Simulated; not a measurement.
# Co4Ge: pulling the crystal apart, part 2 of 4

This session takes Co4Ge and sets out to open the crystal across a (0 0 1) plane.

DFT PBE, scalar-relativistic, plane waves, PAW. Earlier steps stand in the parts before.

## Step 4: Point d = 1.00 Å

The input, input.yaml:

```yaml
crystal:
  lattice:
    - [-2.6226080515, 0.0, 0.0]
    - [-1.3113040257, -2.2712451968, 0.0]
    - [0.0, -1.0e-10, 30.6940819449]
  atoms:
    - { symbol: Co, position: [0.6666666667, 0.6666666667, 0.6778189143], spin: 1.53 }
    - { symbol: Co, position: [1.0, 0.0, 0.3553454377], spin: 1.53 }
    - { symbol: Co, position: [0.3333333333, 0.3333333333, 0.0328719611], spin: 1.53 }
    - { symbol: Co, position: [0.6666666667, 0.6666666667, 0.0959464968], spin: 1.98 }
    - { symbol: Co, position: [1.0, 1.0, 0.74089345], spin: 1.98 }
    - { symbol: Co, position: [0.3333333333, 0.3333333333, 0.4184199734], spin: 1.98 }
    - { symbol: Co, position: [0.6666666667, 0.6666666667, 0.4832158671], spin: 1.98 }
    - { symbol: Co, position: [1.0, 1.0, 0.1607423905], spin: 1.98 }
    - { symbol: Co, position: [0.3333333333, 0.3333333333, 0.8056893437], spin: 1.98 }
    - { symbol: Co, position: [0.6666666667, 0.6666666667, 0.8687638794], spin: 1.53 }
    - { symbol: Co, position: [1.0, 1.0, 0.5462904028], spin: 1.53 }
    - { symbol: Co, position: [0.3333333333, 0.3333333333, 0.2238169262], spin: 1.53 }
    - { symbol: Ge, position: [0.6666666667, 0.6666666667, 0.289581182] }
    - { symbol: Ge, position: [1.0, 0.0, 0.9345281351] }
    - { symbol: Ge, position: [0.3333333333, 0.3333333333, 0.6120546585] }
basis:
  ecutwfc: 420
kpoints:
  mp_grid: { grid: [20, 20, 2] }
hamiltonian:
  xc: pbe
scf:
  occupations: { method: gaussian, width: 0.15 }
output:
  forces: true
  stress: true
  eigenvalues: true
  populations: true
magnetization:
  spin_polarized: true
```

On the command line:

```
$ dft run input.yaml --threads 2 --pin off --max-ram 5120MiB --backend cpu --events-out ev --progress --plain --runs-dir out
```

Output:

```text
Warning: RAYON_NUM_THREADS=2 ignored (pool sized by the plan → 2); use --threads N
Engine: dft, x86_64-unknown-linux-gnu
Pseudopotentials: kind: paw
Pseudopotential: Co, paw, valence charge 17, recommended cutoff 420 eV (normal), Co.paw
Pseudopotential: Ge, paw, valence charge 14, recommended cutoff 420 eV (normal), Ge.paw
Functional definition: PBE
  parameter kappa = 0.804
  parameter beta = 0.06672455060314922
  exchange = pbe_x(kappa = kappa, mu = beta*pi^2/3)
  correlation = pbe_c(beta = beta)
Crystal: 15 atoms, lattice volume = 182.832 Å³
Basis set: ecut = 420 eV, 3661 PW (Γ), exchange–correlation on 36×36×432 points (8 copies of the dense FFT grid, shifted against one another)
Bands: 161, of which v1, the nominal top of the filled ones, is band 123 counted from 1 (122 counted from 0)
Symmetry: 6 space group operations
Space group: P3m1 (ITA 156), of the structure as read, at distance tolerance 5.7e-5 Å
Magnetic group: BNS 156.49 (UNI 1279), of the structure as read, at distance tolerance 5.7e-5 Å
k-points: 88 of 800 (time reversal used)
Non-local potential: Co, projectors of the file, l = 0: 3, l = 1: 2, l = 2: 3, l = 3: 1
Non-local potential: Ge, projectors of the file, l = 0: 2, l = 1: 2, l = 2: 3, l = 3: 1
PAW form: soft (Blöchl's): semilocal exchange-correlation on the pseudo side does not see the compensation charge
PAW one-centre angular grid: Co, 590 points (default); XC on 64 Gauss nodes
PAW one-centre angular grid: Ge, 590 points (default); XC on 64 Gauss nodes
Initial density: superposition of atomic densities (chi_scale 0.1, normalization cell)
Starting moments: Σ|m| = 21.06 μB on 12 of 15 sites
Initial wavefunctions: pseudopotential atomic-orbital guess
Functional: x = pbe(κ = 0.804, μ = 0.2195149727645171), c = pbe(β = 0.06672455060314922)
SCF iter   1: F=—  HF=-74390.018317 eV  |F-HF|=—  |Δ(HF+E_count)|=         —  Δρ=7.11e-2 (↑2.70e-2 ↓7.11e-2)  dr2=1.49e1  dr2_m=1.84e0  M=20.084 μB ∫|m|=21.195 μB  β_m=0.30  ethr=3.10e-3  ⟨swp⟩=4.9  Hψ=84764  notcnv=0  defer=1732
Mixer restart at iter 1: flushing history
preconditioner: auto → Kerker (q_TF=auto, 2.867 Å⁻¹)  [metal: Δε(μ)=0.002 eV  Ē_g=12.164 eV  σ=0.150 eV  W_gap=0.01  n_scr=70 (ndim 8)  ℏωp=33.6 eV  f_vac=0.000  D(μ)=15.82/eV (n_scr^D=200)]
spin=Collinear: Kerker preconditioning applied to the charge; magnetization (m = ρ↑ − ρ↓) channel mixes plain (no charge-response kernel on spin).
SCF iter   2: F=—  HF=-74388.541721 eV  |F-HF|=—  |Δ(HF+E_count)|=    1.48e0  Δρ=3.12e-2 (↑2.37e-2 ↓3.12e-2)  dr2=1.39e1  dr2_m=1.01e0  M=19.776 μB ∫|m|=21.082 μB  β_m=0.39  ethr=3.10e-3  ⟨swp⟩=2.4  Hψ=40339  notcnv=0  defer=3776
SCF iter   3: F=—  HF=-74391.837815 eV  |F-HF|=—  |Δ(HF+E_count)|=    3.30e0  Δρ=2.08e-2 (↑2.08e-2 ↓1.77e-2)  dr2=1.42e1  dr2_m=3.61e-1  M=19.282 μB ∫|m|=20.782 μB  β_m=0.64  ethr=3.10e-3  ⟨swp⟩=1.9  Hψ=30330  notcnv=0  defer=3768
SCF iter   4: F=—  HF=-74396.348401 eV  |F-HF|=—  |Δ(HF+E_count)|=    4.51e0  Δρ=2.07e-2 (↑1.67e-2 ↓2.07e-2)  dr2=9.78e0  dr2_m=2.44e-2  M=18.300 μB ∫|m|=20.210 μB  β_m=0.59  ethr=3.10e-3  ⟨swp⟩=2.0  Hψ=33271  notcnv=0  defer=3784
SCF iter   5: F=—  HF=-74395.871619 eV  |F-HF|=—  |Δ(HF+E_count)|=   4.77e-1  Δρ=1.93e-2 (↑6.07e-3 ↓1.93e-2)  dr2=5.48e-1  dr2_m=1.37e-1  M=18.258 μB ∫|m|=20.341 μB  β_m=0.62  ethr=3.10e-3  ⟨swp⟩=2.1  Hψ=36859  notcnv=0  defer=3832
SCF iter   6: F=—  HF=-74396.035604 eV  |F-HF|=—  |Δ(HF+E_count)|=   1.64e-1  Δρ=1.05e-2 (↑5.14e-3 ↓1.05e-2)  dr2=2.42e-1  dr2_m=4.60e-2  M=18.389 μB ∫|m|=20.491 μB  β_m=0.76  ethr=2.23e-4  ⟨swp⟩=2.0  Hψ=53866  notcnv=0  defer=3837
SCF iter   7: F=—  HF=-74396.142066 eV  |F-HF|=—  |Δ(HF+E_count)|=   1.06e-1  Δρ=4.73e-3 (↑1.95e-3 ↓4.73e-3)  dr2=5.40e-2  dr2_m=7.59e-3  M=18.576 μB ∫|m|=20.713 μB  β_m=0.67  ethr=9.83e-5  ⟨swp⟩=2.0  Hψ=53175  notcnv=0  defer=3835
SCF iter   8: F=—  HF=-74396.132491 eV  |F-HF|=—  |Δ(HF+E_count)|=   9.58e-3  Δρ=1.70e-3 (↑7.64e-4 ↓1.70e-3)  dr2=7.24e-3  dr2_m=9.42e-4  M=18.594 μB ∫|m|=20.717 μB  β_m=0.71  ethr=2.19e-5  ⟨swp⟩=2.0  Hψ=34375  notcnv=0  defer=3822
SCF iter   9: F=—  HF=-74396.131909 eV  |F-HF|=—  |Δ(HF+E_count)|=   5.82e-4  Δρ=9.29e-4 (↑4.35e-4 ↓9.29e-4)  dr2=1.17e-2  dr2_m=1.76e-4  M=18.587 μB ∫|m|=20.705 μB  β_m=0.77  ethr=2.94e-6  ⟨swp⟩=2.0  Hψ=41559  notcnv=0  defer=3822
[... 5 lines left out ...]
SCF iter  15: F=—  HF=-74396.131748 eV  |F-HF|=—  |Δ(HF+E_count)|=   1.99e-5  Δρ=8.35e-5 (↑3.72e-5 ↓8.35e-5)  dr2=3.40e-5  dr2_m=1.64e-6  M=18.592 μB ∫|m|=20.711 μB  β_m=0.71  ethr=1.84e-8  ⟨swp⟩=2.0  Hψ=35178  notcnv=0  defer=3822
SCF iter  16: F=—  HF=-74396.131751 eV  |F-HF|=—  |Δ(HF+E_count)|=   3.01e-6  Δρ=3.63e-5 (↑2.31e-5 ↓3.63e-5)  dr2=1.15e-5  dr2_m=1.52e-7  M=18.591 μB ∫|m|=20.710 μB  β_m=0.61  ethr=1.38e-8  ⟨swp⟩=2.0  Hψ=35825  notcnv=0  defer=3822
SCF iter  17: F=—  HF=-74396.131750 eV  |F-HF|=—  |Δ(HF+E_count)|=   1.15e-6  Δρ=2.33e-5 (↑1.84e-5 ↓2.33e-5)  dr2=1.87e-6  dr2_m=4.28e-8  M=18.591 μB ∫|m|=20.710 μB  β_m=0.71  ethr=4.66e-9  ⟨swp⟩=2.0  Hψ=37190  notcnv=0  defer=3822
SCF iter  18: F=—  HF=-74396.131750 eV  |F-HF|=—  |Δ(HF+E_count)|=   5.90e-7  Δρ=1.02e-5 (↑3.85e-6 ↓1.02e-5)  dr2=1.21e-6  dr2_m=2.96e-8  M=18.591 μB ∫|m|=20.710 μB  β_m=0.83  ethr=7.60e-10  ⟨swp⟩=2.0  Hψ=40915  notcnv=0  defer=3822
SCF iter  19: F=—  HF=-74396.131750 eV  |F-HF|=—  |Δ(HF+E_count)|=   1.39e-8  Δρ=9.97e-6 (↑5.13e-6 ↓9.97e-6)  dr2=1.10e-6  dr2_m=1.63e-8  M=18.591 μB ∫|m|=20.710 μB  β_m=0.71  ethr=4.93e-10  ⟨swp⟩=1.6  Hψ=30027  notcnv=0  defer=3822
SCF iter  20: F=—  HF=-74396.131750 eV  |F-HF|=—  |Δ(HF+E_count)|=   1.65e-8  Δρ=3.57e-6 (↑2.45e-6 ↓3.57e-6)  dr2=1.32e-7  dr2_m=3.43e-9  M=18.591 μB ∫|m|=20.710 μB  β_m=0.70  ethr=4.47e-10  ⟨swp⟩=1.4  Hψ=28981  notcnv=0  defer=3822
SCF iter  21: F=—  HF=-74396.131750 eV  |F-HF|=—  |Δ(HF+E_count)|=   1.27e-9  Δρ=3.25e-6 (↑2.10e-6 ↓3.25e-6)  dr2=9.08e-8  dr2_m=8.76e-10  M=18.591 μB ∫|m|=20.710 μB  β_m=0.58  ethr=5.35e-11  ⟨swp⟩=2.0  Hψ=34826  notcnv=0  defer=3822
SCF iter  22: F=—  HF=-74396.131750 eV  |F-HF|=—  |Δ(HF+E_count)|=  5.82e-11  Δρ=6.19e-6 (↑1.22e-6 ↓6.19e-6)  dr2=3.05e-7  dr2_m=1.06e-8  M=18.591 μB ∫|m|=20.710 μB  β_m=0.67  ethr=3.69e-11  ⟨swp⟩=2.0  Hψ=33267  notcnv=0  defer=3822
SCF iter  23: F=—  HF=-74396.131750 eV  |F-HF|=—  |Δ(HF+E_count)|=  6.98e-10  Δρ=4.52e-6 (↑1.31e-6 ↓4.52e-6)  dr2=2.15e-7  dr2_m=4.76e-9  M=18.591 μB ∫|m|=20.710 μB  β_m=0.51  ethr=3.69e-11  ⟨swp⟩=1.0  Hψ=28336  notcnv=0  defer=3822
SCF iter  24: F=-74396.131750 eV  HF=-74396.131750 eV  |F-HF|=9.55e-9  |Δ(HF+E_count)|=   2.18e-9  Δρ=1.21e-6 (↑3.01e-7 ↓1.21e-6)  dr2=9.96e-9  dr2_m=3.98e-10  M=18.591 μB ∫|m|=20.710 μB  ethr=3.69e-11  ⟨swp⟩=8.4  Hψ=109832  notcnv=0
SCF 1 converged in 24 iterations: F = -74396.131750 eV  dr2 = 9.96e-9
SCF converged after 24 iterations
Magnetization: 18.5915 μB (132.2957 up, 113.7043 down)
Absolute magnetization: 20.7124 μB (∫|ρ↑−ρ↓|, with the PAW one-centre terms)
Spin contamination: 0.4306 ħ² per cell (⟨S²⟩ above its minimum at these occupations)
Per-site moments (μB) at R_I (Å): [(1.3838325951764405, 1.0138478799857096), (1.3892349130772854, 1.0138478799857107), (1.8464280824073294, 1.0138478799857105), (1.8166891135044276, 1.0138478799857105), (1.7982199553292988, 1.0138478799857096), (1.8008367088074737, 1.0138478799857107), (1.8007511930099547, 1.0138478799857102), (1.7968490145450302, 1.0138478799857102), (1.8021157179676213, 1.0138478799857102), (1.3475621678248828, 1.0138478799857102), (1.3882590381782378, 1.0138478799857102), (1.3850404244338952, 1.0138478799857102), (-0.024700330613014795, 1.0408846999738528), (-0.026737986646762954, 1.0408846999738515), (-0.02437524718611668, 1.040884699973853)]
Free energy (F): -74396.131750 eV
Harris-Foulkes:  -74396.131750 eV  (|F-HF|=9.55e-9)
Internal energy: -74395.947140 eV  (E = F + TS)
E sigma→0 (E₀):  -74396.039445 eV
Entropy (-TS):   -0.184610 eV (-12.307 meV/atom)
Fermi energy:    16.884151 eV
--- Per-component energies (eV) ---
  E_band       = -3411.261184
  E_kinetic    = 5768.807719
  E_local      = -47786.763550  (includes V_loc(G=0)·N_el)
  E_nonlocal   = 6721.886701
  E_hartree    = 20673.026383
  E_xc         = -2131.414327
  E_vxc        = -2651.494421  (∫ρ·V_xc dr)
  E_paw        = -24247.380680  (= ΣΔE_a)
  E_vpaw       = -6809.747714  (= ΣTr[D̂ρ^β])
  E_aug_tail   = 0.001892  (compensation charges beyond the density's cutoff)
  E_ewald      = -33394.111278
  E_smearing   = -0.184610  (= −TS)
  E_closure    = -0.000000  (closes the sum)
  Σ components = -74396.131750   (vs F -74396.131750, Δ=0.00e0)
--- Forces (eV/Å), atoms counted from 1 ---
  atom   1  Co     0.00000000     0.00000000    -0.01623419
  atom   2  Co     0.00000000     0.00000000    -0.00449509
  atom   3  Co     0.00000000     0.00000000    -0.23407281
  atom   4  Co     0.00000000     0.00000000    -0.34554008
  atom   5  Co    -0.00000000    -0.00000000     0.00025816
  atom   6  Co    -0.00000000    -0.00000000     0.00217291
  atom   7  Co     0.00000000     0.00000000    -0.00302830
  atom   8  Co     0.00000000    -0.00000000     0.08037931
  atom   9  Co     0.00000000    -0.00000000     0.00538209
  atom  10  Co    -0.00000000     0.00000000    -0.19127202
  atom  11  Co    -0.00000000    -0.00000000     0.00937338
  atom  12  Co    -0.00000000     0.00000000    -0.00344161
  atom  13  Ge     0.00000000     0.00000000    -0.00407624
  atom  14  Ge    -0.00000000    -0.00000000     0.69974925
  atom  15  Ge    -0.00000000    -0.00000000     0.00485250
  max |Σ_I F_I| component: 7.27e-6 eV/Å
--- Stress (GPa, compression-positive) ---
       -1.444823      -0.000000       0.000000
       -0.000000      -1.444823      -0.000000
        0.000000      -0.000000      -1.350699
  P = ⅓ Tr σ = -1.4134 GPa (-14.134 kbar)
--- Band table (eV; the first three rows and the last of 176) ---
  k-point 0 ↑: bands = ["-79.3520", "-79.3456", "-79.3346", "-79.3152", "-79.3116", "-79.3096", "-79.1729", "-78.8967", "-78.8965", "-78.8928", "-78.8923", "-78.8585", "-42.6520", "-42.6361", "-42.6273", "-42.5487", "-42.5487", "-42.5362", "-42.5362", "-42.5346", "-42.5268", "-42.5268", "-42.5054", "-42.5054", "-42.5043", "-42.5043", "-42.5017", "-42.5017", "-42.4977", "-42.4919", "-42.4223", "-42.3356", "-42.3356", "-42.1227", "-42.1227", "-42.1222", "-42.1222", "-42.1210", "-42.1210", "-42.1192", "-42.1192", "-42.1095", "-42.1043", "-42.1034", "-42.0978", "-42.0967", "-42.0708", "-42.0708", "-8.1873", "-8.1873", "-8.1820", "-8.1820", "-8.1179", "-8.1125", "-8.0057", "-8.0057", "-7.9680", "-7.9297", "-7.9297", "-7.9244", "-7.9244", "-7.7727", "-7.7727", "2.6017", "2.6068", "3.2354", "8.2321", "8.3834", "8.7934", "8.9612", "9.6058", "9.9789", "10.7332", "11.0019", "11.6328", "11.8606", "12.0453", "12.0822", "13.0787", "13.3140", "13.3251", "14.0233", "14.0233", "14.0453", "14.0453", "14.0460", "14.0460", "14.0974", "14.0974", "14.1061", "14.1061", "14.1121", "14.1121", "14.3615", "14.3615", "14.3864", "14.3864", "14.4012", "14.4012", "14.4100", "14.4304", "14.4453", "14.4672", "14.4715", "14.4715", "14.4865", "14.4865", "14.5080", "14.5080", "14.5147", "14.5434", "15.1114", "15.1114", "15.1765", "15.1765", "15.1812", "15.1812", "15.1987", "15.1987", "15.2318", "15.2318", "15.2395", "15.2416", "15.2416", "15.5939", "15.5939", "15.6393", "15.6393", "15.6639", "15.6639", "15.8152", "15.9577", "15.9621", "15.9621", "15.9852", "15.9852", "15.9924", "15.9924", "18.0871", "20.8049", "21.5636", "23.6184", "25.5995", "26.0077", "28.3353", "28.9241", "29.2130", "29.2130", "29.2181", "29.2181", "29.6582", "29.6582", "31.6420", "32.0417", "33.6245", "33.6245", "33.6297", "33.6297", "34.1217", "34.1280", "34.1895"]
[... 3 lines left out ...]
--- Löwdin populations: 15 sites ---
  site symbol       q [e]    m [muB]
     0     Co     16.7015     1.3629
     1     Co     16.7004     1.3687
     2     Co     16.7359     1.8490
     3     Co     16.7446     1.8110
     4     Co     16.7401     1.7932
     5     Co     16.7406     1.7957
     6     Co     16.7405     1.7955
     7     Co     16.7451     1.7908
     8     Co     16.7359     1.7970
     9     Co     16.7127     1.3336
    10     Co     16.7011     1.3676
    11     Co     16.7001     1.3647
    12     Ge     14.2545    -0.0478
    13     Ge     14.1808    -0.0719
    14     Ge     14.2541    -0.0477
  spilling = 0.010619 (of n_electrons = 246.000000)
```

Wall time 4.7 min (2 threads of AMD EPYC 9R45 (Zen 5), shared host); peak memory 3.5 GiB.

Per atom:

```csv
atom,moment in the atom's sphere (μB),Löwdin electrons
Co1,1.38,16.70
Co2,1.39,16.70
Co3,1.85,16.74
Co4,1.82,16.74
Co5,1.80,16.74
Co6,1.80,16.74
Co7,1.80,16.74
Co8,1.80,16.75
Co9,1.80,16.74
Co10,1.35,16.71
Co11,1.39,16.70
Co12,1.39,16.70
Ge13,-0.02,14.25
Ge14,-0.03,14.18
Ge15,-0.02,14.25
```

The Löwdin counts miss 2.61 of the 246 electrons, which the atomic orbitals do not span, so they are no charges.

(Part 2 of 4 ends here.)
